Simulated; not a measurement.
# CH₆O₂Si₂: one molecule under many settings, part 2 of 2

Gaussian basis; the settings change from run to run. Earlier steps stand in the parts before.

### 7 revPBE0/cc-pVTZ

Set apart from the defaults: atoms shaken by 0.08 Å, D3(BJ) with three-body dispersion.

Contents of in.yaml:

```yaml
crystal:
  periodic: [false, false, false]
  atoms:
    - {symbol: O, position_ang: [-1.961331, 0.780470, 0.504985]}
    - {symbol: Si, position_ang: [-0.446938, 0.869863, 0.419713]}
    - {symbol: O, position_ang: [0.101412, 0.815012, -1.123771]}
    - {symbol: C, position_ang: [0.661859, -0.392843, -1.207531]}
    - {symbol: Si, position_ang: [0.525399, -1.045563, 0.568689]}
    - {symbol: H, position_ang: [-2.666874, 1.455760, 0.604871]}
    - {symbol: H, position_ang: [-0.280166, 2.214946, 1.002723]}
    - {symbol: H, position_ang: [0.209545, -0.941921, -1.857155]}
    - {symbol: H, position_ang: [1.917538, -0.230012, -1.371358]}
    - {symbol: H, position_ang: [2.060144, -0.987946, 1.426439]}
    - {symbol: H, position_ang: [0.063566, -2.348656, 0.971470]}
basis:
  gaussian: {orbitals: cc-pVTZ}
hamiltonian: {xc: {name: revPBE0}, dispersion: d3bjatm}
```

Command:

```sh
$ dft run in.yaml --threads 4 --pin off --events-out ev --progress --plain --max-ram 10444MiB
```

Standard output, cut to the lines that bear on the results:

```text
Functional definition: revPBE0
  name "revPBE0"
  cite "Zhang & Yang, Phys. Rev. Lett. 80, 890 (1998) doi:10.1103/PhysRevLett.80.890"
  cite "Adamo & Barone, J. Chem. Phys. 110, 6158 (1999) doi:10.1063/1.478522"
  cite "Perdew, Burke & Ernzerhof, Phys. Rev. Lett. 77, 3865 (1996) doi:10.1103/PhysRevLett.77.3865"
[...]
1435 factors; their error is unknown
[...]
mean field -20980.03643060 eV, -771.0021180450 hartree, gradient 2.2e-5 eV, S^2 0.000000; 0 other end points of the search recorded, 0 dependent functions left out
reference -20980.03647154 eV, -771.0021195497 hartree; 28, 28 occupied and 214, 214 virtual orbitals, 1435 factors
Total energy: -20980.60125067 eV, -771.0228747997 hartree
```

Wall time 1.4 s (4 threads of Intel Xeon 6975P-C, shared host).

### 8 PBE-QIDH/aug-cc-pVTZ

Options: coordinates scaled by 0.92.

Contents of in.yaml:

```yaml
crystal:
  periodic: [false, false, false]
  atoms:
    - {symbol: O, position_ang: [-1.999600, 0.690380, 0.504965]}
    - {symbol: Si, position_ang: [-0.498923, 0.837930, 0.428927]}
    - {symbol: O, position_ang: [0.084723, 0.737100, -0.984598]}
    - {symbol: C, position_ang: [0.722568, -0.428807, -1.064764]}
    - {symbol: Si, position_ang: [0.631726, -0.961698, 0.621840]}
    - {symbol: H, position_ang: [-2.486081, 1.425214, 0.530828]}
    - {symbol: H, position_ang: [-0.172355, 2.049589, 0.978083]}
    - {symbol: H, position_ang: [0.247946, -1.032484, -1.715135]}
    - {symbol: H, position_ang: [1.656023, -0.271751, -1.403857]}
    - {symbol: H, position_ang: [1.832574, -0.921963, 1.278331]}
    - {symbol: H, position_ang: [0.041382, -2.175949, 0.844148]}
basis:
  gaussian: {orbitals: aug-cc-pVTZ}
hamiltonian: {xc: {name: PBE-QIDH}}
```

Same command.

Standard output, cut to the lines that bear on the results:

```text
Functional definition: PBE-QIDH
  name "PBE-QIDH"
  cite "Brémond, Sancho-García, Pérez-Jiménez & Adamo, J. Chem. Phys. 141, 031101 (2014) doi:10.1063/1.4890314"
  cite "Perdew, Burke & Ernzerhof, Phys. Rev. Lett. 77, 3865 (1996) doi:10.1103/PhysRevLett.77.3865"
[...]
2135 factors; integrals over basis functions are off by at most 9.6e-4 eV
[...]
mean field -20959.31093758 eV, -770.2404702248 hartree, gradient 9.7e-6 eV, S^2 0.000000; 0 other end points of the search recorded, 0 dependent functions left out
13 core orbitals not correlated: weight in the atoms' cores, before any rotation towards them, 1.000 or more for the frozen orbitals, at most 0.000 for the correlated occupied ones
reference -20959.31095592 eV, -770.2404708987 hartree; 15, 15 occupied and 348, 348 virtual orbitals, 2135 factors
second order -27.06804929 eV of doubles, -0.00000000 eV of singles
Total energy: -20968.33363901 eV, -770.5720483867 hartree
```

Wall time 8.5 s (4 threads of Intel Xeon 6975P-C, shared host); peak memory 1.9 GiB.

### 9 revPBE/def2-SVPD

Options: D3(BJ) with three-body dispersion.

Contents of in.yaml:

```yaml
crystal:
  periodic: [false, false, false]
  atoms:
    - {symbol: O, position_ang: [-2.173478, 0.750413, 0.548875]}
    - {symbol: Si, position_ang: [-0.542307, 0.910794, 0.466225]}
    - {symbol: O, position_ang: [0.092090, 0.801196, -1.070215]}
    - {symbol: C, position_ang: [0.785400, -0.466095, -1.157352]}
    - {symbol: Si, position_ang: [0.686659, -1.045324, 0.675913]}
    - {symbol: H, position_ang: [-2.702262, 1.549146, 0.576987]}
    - {symbol: H, position_ang: [-0.187343, 2.227814, 1.063134]}
    - {symbol: H, position_ang: [0.269506, -1.122265, -1.864277]}
    - {symbol: H, position_ang: [1.800025, -0.295381, -1.525931]}
    - {symbol: H, position_ang: [1.991928, -1.002134, 1.389490]}
    - {symbol: H, position_ang: [0.044980, -2.365162, 0.917553]}
basis:
  gaussian: {orbitals: def2-SVPD}
hamiltonian: {xc: {name: revPBE}, dispersion: d3bjatm}
output: {forces: true}
```

The command is unchanged.

Standard output, cut to the lines that bear on the results:

```text
Functional definition: revPBE
  name "revPBE"
  cite "Zhang & Yang, Phys. Rev. Lett. 80, 890 (1998) doi:10.1103/PhysRevLett.80.890"
  cite "Perdew, Burke & Ernzerhof, Phys. Rev. Lett. 77, 3865 (1996) doi:10.1103/PhysRevLett.77.3865"
[...]
1379 factors; their error is unknown
[...]
mean field -20971.78273086 eV, -770.6988001742 hartree, gradient 6.0e-5 eV, S^2 0.000000; 0 other end points of the search recorded, 0 dependent functions left out
[...]
reference -20971.78279434 eV, -770.6988025072 hartree; 28, 28 occupied and 134, 134 virtual orbitals, 1379 factors
Total energy: -20972.38950774 eV, -770.7210988132 hartree
Atom 0 at    -2.173478     0.750413     0.548875 Å, force    -1.198964    -0.615171     0.060482 eV/Å
Atom 1 at    -0.542307     0.910794     0.466225 Å, force     0.780304     0.206502     1.160738 eV/Å
Atom 2 at     0.092090     0.801196    -1.070215 Å, force     0.292098     0.421013    -1.306287 eV/Å
Atom 3 at     0.785400    -0.466095    -1.157352 Å, force     0.082818    -0.146819     0.000353 eV/Å
Atom 4 at     0.686659    -1.045324     0.675913 Å, force    -0.005948    -0.135319     0.297535 eV/Å
Atom 5 at    -2.702262     1.549146     0.576987 Å, force    -0.399773     0.484984     0.033205 eV/Å
Atom 6 at    -0.187343     2.227814     1.063134 Å, force     0.074060     0.277980     0.119915 eV/Å
Atom 7 at     0.269506    -1.122265    -1.864277 Å, force    -0.240893    -0.331816    -0.354197 eV/Å
Atom 8 at     1.800025    -0.295381    -1.525931 Å, force     0.503075     0.066611    -0.190195 eV/Å
Atom 9 at     1.991928    -1.002134     1.389490 Å, force     0.260718     0.027957     0.137805 eV/Å
Atom 10 at     0.044980    -2.365162     0.917553 Å, force    -0.147495    -0.255923     0.040647 eV/Å
Dipole moment:     0.004277     0.031114     0.122429 e Å
```

Run time: 0.95 s. Hardware: 4 threads of Intel Xeon 6975P-C, shared host.

Largest force 1.414 eV/Å, dipole 0.61 D.

### 10 SPW92/aug-cc-pVDZ

This run has charge +1, multiplicity 2, atoms shaken by 0.08 Å.

Contents of in.yaml:

```yaml
crystal:
  periodic: [false, false, false]
  atoms:
    - {symbol: O, position_ang: [-2.398664, 0.858744, 0.661447]}
    - {symbol: Si, position_ang: [-0.588711, 0.929867, 0.474904]}
    - {symbol: O, position_ang: [0.182476, 0.814532, -1.077474]}
    - {symbol: C, position_ang: [0.741176, -0.316832, -1.086523]}
    - {symbol: Si, position_ang: [0.549263, -1.128875, 0.766515]}
    - {symbol: H, position_ang: [-2.684401, 1.577963, 0.518128]}
    - {symbol: H, position_ang: [-0.134387, 2.298283, 1.082123]}
    - {symbol: H, position_ang: [0.266736, -0.950519, -1.883339]}
    - {symbol: H, position_ang: [1.726707, -0.208544, -1.583880]}
    - {symbol: H, position_ang: [1.979463, -0.896490, 1.323096]}
    - {symbol: H, position_ang: [-0.053547, -2.398862, 0.907446]}
basis:
  gaussian: {orbitals: aug-cc-pVDZ}
total_charge: 1
magnetization: {spin_polarized: true, initial_magnetization: 1}
hamiltonian: {xc: {name: SPW92}}
```

Same command.

Standard output:

```text
Functional definition: SPW92
  name "SPW92"
  cite "Dirac, Proc. Camb. Phil. Soc. 26, 376 (1930) doi:10.1017/S0305004100016108"
  cite "Slater, Phys. Rev. 81, 385 (1951) doi:10.1103/PhysRev.81.385"
  cite "Perdew & Wang, Phys. Rev. B 45, 13244 (1992) doi:10.1103/PhysRevB.45.13244"
  exchange = slater_x
  correlation = pw_c
1614 factors; their error is unknown
mean field evaluation 1: about -20835.9740 eV, gradient 9.1e1 eV
mean field evaluation 2: about -20434.5225 eV, gradient 2.3e2 eV
mean field evaluation 4: about -20853.4123 eV, gradient 6.0e1 eV
mean field evaluation 8: about -20870.9004 eV, gradient 4.2e0 eV
mean field evaluation 16: about -20870.9233 eV, gradient 2.5e-2 eV
mean field evaluation 32: about -20870.8940 eV, gradient 1.6e0 eV
mean field -20870.92330953 eV, -766.9922848052 hartree, gradient 1.7e-5 eV, S^2 0.751485; 6 other end points of the search recorded, 0 dependent functions left out
reference -20870.92337137 eV, -766.9922870780 hartree; 28, 27 occupied and 149, 150 virtual orbitals, 1614 factors
Total energy: -20870.92337137 eV, -766.9922870780 hartree
```

Wall time 2.1 s (4 threads of Intel Xeon 6975P-C, shared host).

⟨S²⟩ 0.751.

### 11 All runs side by side

| level | charge | multiplicity | geometry | functions | energy (eV) | time |
| --- | --- | --- | --- | --- | --- | --- |
| wB97M-V/def2-mTZVP | 0 | 1 | shaken | 129 | -20981.942 | 2.4 s |
| revPBE0/6-31++G** | 0 | 3 | shaken, point charge | 139 | -20974.033 | 6 s |
| SVWN5/cc-pVTZ | 0 | 1 | shaken, point charge | 242 | -20910.079 | 1.1 s |
| SPW92/def2-TZVPD | 0 | 1 | relaxed | 257 | -20885.544 | 0.9 s |
| r2SCAN/aug-pcseg-2 | -1 | 2 | scaled | 376 | -20981.635 | 97 s |
| revPBE0/cc-pVTZ | 0 | 1 | shaken | 242 | -20980.601 | 1.4 s |
| PBE-QIDH/aug-cc-pVTZ | 0 | 1 | scaled | 376 | -20968.334 | 8.5 s |
| revPBE/def2-SVPD | 0 | 1 | relaxed | 162 | -20972.390 | 0.95 s |
| SPW92/aug-cc-pVDZ | 1 | 2 | shaken | 177 | -20870.923 | 2.1 s |

### 12 Outcome

The summary covers parts 1 to 2.

| quantity | value |
| --- | --- |
| runs | 9 |
| quickest | SPW92/def2-TZVPD, 0.9 s |
| slowest | r2SCAN/aug-pcseg-2, 97 s |
| spread of total energies, same state and geometry | 86.8 eV |

What this shows: r2SCAN/aug-pcseg-2 took 107 times as long as SPW92/def2-TZVPD. The jobs differ in tasks and options as well as level. The totals spread over 87 eV; they can't be compared across methods or bases. At the PBE0-D4/def2-TZVP geometry and in the same state, the sound runs without point charges leave forces up to 1.41 eV/Å (revPBE/def2-SVPD).
